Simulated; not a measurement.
**Si₃H₆O: single points with varied inputs**

How do the results and run time of Si₃H₆O respond when the settings are drawn wide?

Program: an electronic-structure code, Gaussian basis. Level of theory: the settings change from run to run. These are calculated values, not measurements.

## 1. The geometry

The geometry comes from an earlier relaxation with PBE0-D4 in a triple-zeta def2 set; it is a stationary point, not always the lowest conformer.

SMILES `O[SiH]1[SiH2][SiH2]1`, 10 atoms, charge 0, spin multiplicity 1.

Atoms are counted from 1 here; the program's logs count them from 0.

Bond lengths: O1–Si2 1.648 Å, O1–H5 0.959 Å, Si2–Si3 2.310 Å, Si2–Si4 2.324 Å, Si2–H6 1.489 Å, Si3–Si4 2.357 Å, Si3–H7 1.485 Å, Si3–H8 1.485 Å, Si4–H9 1.485 Å, Si4–H10 1.486 Å. Angles: Si2–O1–H5 116.8°, O1–Si2–Si3 123.6°, O1–Si2–Si4 126.3°, O1–Si2–H6 113.7°, Si3–Si2–Si4 61.1°, Si3–Si2–H6 111.5°, Si4–Si2–H6 110.4°, Si2–Si3–Si4 59.7°, Si2–Si3–H7 118.5°, Si2–Si3–H8 120.8°, Si4–Si3–H7 110.9°, Si4–Si3–H8 124.7°, H7–Si3–H8 112.6°, Si2–Si4–Si3 59.1°, Si2–Si4–H9 121.4°, Si2–Si4–H10 119.0°, Si3–Si4–H9 124.7°, Si3–Si4–H10 110.7° and more.

## 2. PBEsol/6-31G

This run has a point charge of 0.50 e beside it.

File in.yaml:

```yaml
crystal:
  periodic: [false, false, false]
  atoms:
    - {symbol: O, position_ang: [-1.435380, 0.508550, -1.856921]}
    - {symbol: Si, position_ang: [-0.998930, 0.224473, -0.293486]}
    - {symbol: Si, position_ang: [0.432347, -1.472060, 0.346165]}
    - {symbol: Si, position_ang: [1.030769, 0.781216, 0.693083]}
    - {symbol: H, position_ang: [-1.445970, 1.423772, -2.143205]}
    - {symbol: H, position_ang: [-2.113708, 0.394562, 0.678650]}
    - {symbol: H, position_ang: [1.296688, -2.096423, -0.687286]}
    - {symbol: H, position_ang: [0.052893, -2.421322, 1.422955]}
    - {symbol: H, position_ang: [1.090352, 1.445733, 2.020269]}
    - {symbol: H, position_ang: [2.174039, 1.160299, -0.177223]}
basis:
  gaussian: {orbitals: 6-31G, point_charges: [{charge: 0.50, position_ang: [5.840, -0.323, 0.036]}]}
hamiltonian: {xc: {name: PBEsol}}
output: {forces: true}
```

Command:

```console
dft run in.yaml --threads 2 --pin off --events-out ev --progress --plain --max-ram 4352MiB
```

Log, shortened:

```text
Functional definition: PBEsol
  name "PBEsol"
  cite "Perdew et al., Phys. Rev. Lett. 100, 136406 (2008) doi:10.1103/PhysRevLett.100.136406"
  cite "Perdew, Burke & Ernzerhof, Phys. Rev. Lett. 77, 3865 (1996) doi:10.1103/PhysRevLett.77.3865"
  parent pbesol
[...]
687 factors; integrals over basis functions are off by at most 2.8e-4 eV
[...]
mean field -25707.18731228 eV, -944.7217087687 hartree, gradient 7.4e-5 eV, S^2 0.000000; 0 other end points of the search recorded, 0 dependent functions left out
[...]
reference -25707.18735499 eV, -944.7217103386 hartree; 28, 28 occupied and 32, 32 virtual orbitals, 687 factors
Total energy: -25707.18735499 eV, -944.7217103386 hartree
Atom 0 at    -1.435380     0.508550    -1.856921 Å, force    -0.572533    -0.327158    -2.090811 eV/Å
Atom 1 at    -0.998930     0.224473    -0.293486 Å, force     0.459833    -0.695565     2.235254 eV/Å
Atom 2 at     0.432347    -1.472060     0.346165 Å, force    -0.028755    -0.219520     0.030456 eV/Å
Atom 3 at     1.030769     0.781216     0.693083 Å, force     0.088703     0.162439     0.193387 eV/Å
Atom 4 at    -1.445970     1.423772    -2.143205 Å, force    -0.167768     1.103981    -0.829310 eV/Å
Atom 5 at    -2.113708     0.394562     0.678650 Å, force    -0.384547     0.073637     0.372994 eV/Å
Atom 6 at     1.296688    -2.096423    -0.687286 Å, force     0.279630    -0.206944    -0.374887 eV/Å
Atom 7 at     0.052893    -2.421322     1.422955 Å, force    -0.114211    -0.248779     0.357085 eV/Å
Atom 8 at     1.090352     1.445733     2.020269 Å, force     0.027127     0.189447     0.429353 eV/Å
Atom 9 at     2.174039     1.160299    -0.177223 Å, force     0.434038     0.169305    -0.326694 eV/Å
Dipole moment:    -0.170298     0.316496     0.043826 e Å
```

Wall time 1.5 s (2 threads of Arm Neoverse V1, shared host).

Largest force 2.386 eV/Å, dipole 1.74 D.

## 3. B2PLYP/def2-mTZVPP

Options: coordinates scaled by 1.25.

File in.yaml:

```yaml
crystal:
  periodic: [false, false, false]
  atoms:
    - {symbol: O, position_ang: [-1.794225, 0.635687, -2.321151]}
    - {symbol: Si, position_ang: [-1.248662, 0.280592, -0.366858]}
    - {symbol: Si, position_ang: [0.540434, -1.840075, 0.432706]}
    - {symbol: Si, position_ang: [1.288461, 0.976521, 0.866354]}
    - {symbol: H, position_ang: [-1.807462, 1.779715, -2.679006]}
    - {symbol: H, position_ang: [-2.642134, 0.493202, 0.848313]}
    - {symbol: H, position_ang: [1.620860, -2.620529, -0.859107]}
    - {symbol: H, position_ang: [0.066117, -3.026652, 1.778694]}
    - {symbol: H, position_ang: [1.362940, 1.807167, 2.525336]}
    - {symbol: H, position_ang: [2.717549, 1.450373, -0.221529]}
basis:
  gaussian: {orbitals: def2-mTZVPP}
hamiltonian: {xc: {name: B2PLYP}}
output: {forces: true}
```

Launched as before.

Log, shortened:

```text
Functional definition: B2PLYP
  name "B2PLYP"
  cite "Grimme, J. Chem. Phys. 124, 034108 (2006) doi:10.1063/1.2148954"
  cite "Becke, Phys. Rev. A 38, 3098 (1988) doi:10.1103/PhysRevA.38.3098"
  cite "Lee, Yang & Parr, Phys. Rev. B 37, 785 (1988) doi:10.1103/PhysRevB.37.785"
[...]
1245 factors; integrals over basis functions are off by at most 1.2e-3 eV
[...]
mean field -25753.09118139 eV, -946.4086448440 hartree, gradient 2.3e-6 eV, S^2 0.000000; 0 other end points of the search recorded, 0 dependent functions left out
16 core orbitals not correlated: weight in the atoms' cores, before any rotation towards them, 1.000 or more for the frozen orbitals, at most 0.000 for the correlated occupied ones
reference -25753.09139267 eV, -946.4086526082 hartree; 12, 12 occupied and 107, 107 virtual orbitals, 1245 factors
second order -19.91280266 eV of doubles, -0.00000000 eV of singles
[...]
Atom 0 at    -1.794225     0.635687    -2.321151 Å, force     0.718617     4.168128     1.567081 eV/Å
Atom 1 at    -1.248662     0.280592    -0.366858 Å, force    -0.467656     0.484420    -0.593754 eV/Å
Atom 2 at     0.540434    -1.840075     0.432706 Å, force     0.415509    -0.172663    -0.139486 eV/Å
Atom 3 at     1.288461     0.976521     0.866354 Å, force     0.363509     0.042525    -0.123967 eV/Å
Atom 4 at    -1.807462     1.779715    -2.679006 Å, force     0.172429    -5.173356     2.158522 eV/Å
Atom 5 at    -2.642134     0.493202     0.848313 Å, force     2.000865    -0.267788    -1.977289 eV/Å
Atom 6 at     1.620860    -2.620529    -0.859107 Å, force    -1.801602     1.075725     2.139436 eV/Å
Atom 7 at     0.066117    -3.026652     1.778694 Å, force     0.798410     1.737154    -2.238450 eV/Å
Atom 8 at     1.362940     1.807167     2.525336 Å, force     0.040089    -1.247942    -2.668295 eV/Å
Atom 9 at     2.717549     1.450373    -0.221529 Å, force    -2.240169    -0.646203     1.876203 eV/Å
Dipole moment:     0.135813     0.182766     0.232880 e Å
```

Run time: 11 s. Hardware: 2 threads of Arm Neoverse V1, shared host; peak memory 0.49 GiB.

Largest force 5.608 eV/Å, dipole 1.56 D.

## 4. r2SCAN50/6-31G

Set apart from the defaults: high accuracy.

File in.yaml:

```yaml
crystal:
  periodic: [false, false, false]
  atoms:
    - {symbol: O, position_ang: [-1.435380, 0.508550, -1.856921]}
    - {symbol: Si, position_ang: [-0.998930, 0.224473, -0.293486]}
    - {symbol: Si, position_ang: [0.432347, -1.472060, 0.346165]}
    - {symbol: Si, position_ang: [1.030769, 0.781216, 0.693083]}
    - {symbol: H, position_ang: [-1.445970, 1.423772, -2.143205]}
    - {symbol: H, position_ang: [-2.113708, 0.394562, 0.678650]}
    - {symbol: H, position_ang: [1.296688, -2.096423, -0.687286]}
    - {symbol: H, position_ang: [0.052893, -2.421322, 1.422955]}
    - {symbol: H, position_ang: [1.090352, 1.445733, 2.020269]}
    - {symbol: H, position_ang: [2.174039, 1.160299, -0.177223]}
basis:
  gaussian: {orbitals: 6-31G}
hamiltonian: {xc: {name: r2SCAN50}}
accuracy: high
output: {forces: true}
```

Launched as before.

Log, shortened:

```text
Functional definition: r2SCAN50
  name "r2SCAN50"
  cite "Bursch, Neugebauer, Ehlert & Grimme, J. Chem. Phys. 156, 134105 (2022) doi:10.1063/5.0086040"
  cite "Furness, Kaplan, Ning, Perdew & Sun, J. Phys. Chem. Lett. 11, 8208 (2020) doi:10.1021/acs.jpclett.0c02405"
  cite "Furness, Kaplan, Ning, Perdew & Sun, J. Phys. Chem. Lett. 11, 9248 (2020) doi:10.1021/acs.jpclett.0c03077"
  parent r2scan
[...]
1432 factors; integrals over basis functions are off by at most 4.0e-9 eV
[...]
mean field -25767.98612050 eV, -946.9560237600 hartree, gradient 4.9e-8 eV, S^2 0.000000; 0 other end points of the search recorded, 0 dependent functions left out
[...]
reference -25767.98612109 eV, -946.9560237818 hartree; 28, 28 occupied and 32, 32 virtual orbitals, 1432 factors
Total energy: -25767.98612109 eV, -946.9560237818 hartree
Atom 0 at    -1.435380     0.508550    -1.856921 Å, force    -0.429955     0.968953    -1.814902 eV/Å
Atom 1 at    -0.998930     0.224473    -0.293486 Å, force     0.270139    -0.783295     2.204729 eV/Å
Atom 2 at     0.432347    -1.472060     0.346165 Å, force     0.144710    -0.334623     0.039055 eV/Å
Atom 3 at     1.030769     0.781216     0.693083 Å, force     0.381888     0.196128     0.144741 eV/Å
Atom 4 at    -1.445970     1.423772    -2.143205 Å, force    -0.166414    -0.161757    -0.548303 eV/Å
Atom 5 at    -2.113708     0.394562     0.678650 Å, force    -0.069741     0.033291     0.017456 eV/Å
Atom 6 at     1.296688    -2.096423    -0.687286 Å, force    -0.025317     0.006328    -0.055443 eV/Å
Atom 7 at     0.052893    -2.421322     1.422955 Å, force    -0.031264     0.059898     0.041725 eV/Å
Atom 8 at     1.090352     1.445733     2.020269 Å, force    -0.072715    -0.025968     0.020671 eV/Å
Atom 9 at     2.174039     1.160299    -0.177223 Å, force    -0.001332     0.041045    -0.049729 eV/Å
Dipole moment:     0.027198     0.338572     0.110265 e Å
```

Run time: 9 s. Hardware: 2 threads of Arm Neoverse V1, shared host; peak memory 0.28 GiB.

Largest force 2.355 eV/Å, dipole 1.72 D.

## 5. B2GP-PLYP/def2-TZVP

in.yaml, as its differences from that of step 4:

```diff
@@ -14,5 +14,3 @@
 basis:
-  gaussian: {orbitals: 6-31G}
-hamiltonian: {xc: {name: r2SCAN50}}
-accuracy: high
-output: {forces: true}
+  gaussian: {orbitals: def2-TZVP}
+hamiltonian: {xc: {name: B2GP-PLYP}}
```

The command is unchanged.

Log, shortened:

```text
Functional definition: B2GP-PLYP
  name "B2GP-PLYP"
  cite "Karton, Tarnopolsky, Lamère, Schatz & Martin, J. Phys. Chem. A 112, 12868 (2008) doi:10.1021/jp801805p"
  cite "Becke, Phys. Rev. A 38, 3098 (1988) doi:10.1103/PhysRevA.38.3098"
  cite "Lee, Yang & Parr, Phys. Rev. B 37, 785 (1988) doi:10.1103/PhysRevB.37.785"
[...]
1159 factors; integrals over basis functions are off by at most 1.4e-3 eV
[...]
mean field -25757.11564514 eV, -946.5565411589 hartree, gradient 7.9e-6 eV, S^2 0.000000; 0 other end points of the search recorded, 0 dependent functions left out
16 core orbitals not correlated: weight in the atoms' cores, before any rotation towards them, 1.000 or more for the frozen orbitals, at most 0.000 for the correlated occupied ones
reference -25757.11578517 eV, -946.5565463047 hartree; 12, 12 occupied and 150, 150 virtual orbitals, 1159 factors
second order -18.45370746 eV of doubles, -0.00000000 eV of singles
Total energy: -25763.75911985 eV, -946.8006843514 hartree
```

Run time: 6.5 s. Hardware: 2 threads of Arm Neoverse V1, shared host; peak memory 0.38 GiB.

## 6. B3LYP5/def2-mTZVP

Options: a grid of angular degree 47.

in.yaml, as its differences from that of step 5:

```diff
@@ -14,3 +14,3 @@
 basis:
-  gaussian: {orbitals: def2-TZVP}
-hamiltonian: {xc: {name: B2GP-PLYP}}
+  gaussian: {orbitals: def2-mTZVP, final_grid: {core_spheres: 20, valence_spheres: 16, degree: 47}}
+hamiltonian: {xc: {name: B3LYP5}}
```

The command is unchanged.

Log:

```text
Functional definition: B3LYP5
  name "B3LYP5"
  cite "Stephens, Devlin, Chabalowski & Frisch, J. Phys. Chem. 98, 11623 (1994) doi:10.1021/j100096a001"
  cite "Becke, Phys. Rev. A 38, 3098 (1988) doi:10.1103/PhysRevA.38.3098"
  cite "Lee, Yang & Parr, Phys. Rev. B 37, 785 (1988) doi:10.1103/PhysRevB.37.785"
  cite "Vosko, Wilk & Nusair, Can. J. Phys. 58, 1200 (1980) doi:10.1139/p80-159"
  parameter a0 = 0.2
  parameter ax = 0.72
  parameter ac = 0.81
  exchange = (1 - a0 - ax)*slater_x + ax*b88_x + a0*exact_x
  correlation = (1 - ac)*vwn5_c + ac*lyp_c
1085 factors; their error is unknown
mean field evaluation 1: about -25768.7841 eV, gradient 5.6e1 eV
mean field evaluation 2: about -25754.4153 eV, gradient 1.0e2 eV
mean field evaluation 4: about -25773.9978 eV, gradient 4.0e0 eV
mean field evaluation 8: about -25774.0499 eV, gradient 3.2e-2 eV
mean field -25774.20881125 eV, -947.1847034271 hartree, gradient 6.4e-5 eV, S^2 0.000000; 0 other end points of the search recorded, 0 dependent functions left out
reference -25774.20911701 eV, -947.1847146636 hartree; 28, 28 occupied and 80, 80 virtual orbitals, 1085 factors
Total energy: -25774.20911701 eV, -947.1847146636 hartree
```

Wall time 3.2 s (2 threads of Arm Neoverse V1, shared host); peak memory 0.26 GiB.

[end of part 1 of 2]
